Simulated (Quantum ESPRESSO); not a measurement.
## CrAuS2 under changes of volume

One of the cells (19.299 Å³/atom); the others are scaled copies at fixed shape and fractional positions:

```
Au Cr S
1.0
     1.77062    1.02227    7.10803
    -1.77062    1.02227    7.10803
     0.00000   -2.04454    7.10803
Au Cr S
1 1 2
Direct
  0.00000 0.00000 0.00000
  0.50000 0.50000 0.50000
  0.10768 0.10768 0.10768
  0.89232 0.89232 0.89232
```

The cell comes from a database or a generator and needn't be the stable form of this composition.

```yaml
Program: Quantum ESPRESSO 7.5
Functional: PBE
Potentials_or_basis: SSSP 1.3 efficiency PBE
Cutoff: 816 eV
Density_cutoff: 5987 eV
k_mesh: 9 × 9 × 9
Occupations: fermi-dirac, width 0.05 eV
Spin: collinear spin, ferromagnetic start
Starting_moments: "[0.0, 3.0, 0.0, 0.0] μB"
```

```csv
volume (Å³/atom),energy over the lowest point (meV/atom),pressure (GPa),gap on the mesh (eV)
18.141,28.06,7.4,0.46
18.527,?,?,?
18.913,4.01,2.6,0.58
19.299,0.00,0.6,0.64
19.685,0.56,-1.2,0.69
20.071,5.24,-2.8,0.71
20.457,13.57,-4.2,0.68
```

**Question.** What does the run at 18.527 Å³/atom give?

**Answer.** Energy over the lowest point 13.14 meV/atom; pressure 4.9 GPa; gap on the mesh 0.53 eV.

Worked out: A Birch-Murnaghan fit of order 3 (a polynomial in V^(-2/3)) to the other rows has its minimum at 19.44 Å³/atom with B0 = V·E''(V) = 92 GPa and B' = 4.7 at fixed shape and positions, which overstates the stiffness. It gives 13.16 meV/atom at 18.527 Å³/atom, against the run's 13.14, and -dE/dV = 4.9 GPa, against 4.9. 

Energies are extrapolated to zero smearing.

Caveats: spin-orbit coupling is left out, which moves the levels of the heavy elements; an odd mesh through Γ misses points on the zone boundary, where band edges often lie; a cell with one magnetic atom can't hold antiferromagnetic order, which such compounds often take.

Time and hardware: 7 timed runs behind this (PBE single point; inputs of 4 atoms) needed 6.5 to 7.5 min of wall time each (median 6.9 min), on 2 MPI ranks of AMD EPYC 9R45 (Zen 5). Launch command: `OMP_NUM_THREADS=1 mpirun -n 2 pw.x -nk 2 -in pw.in > pw.out`. The hosts were shared with other jobs.
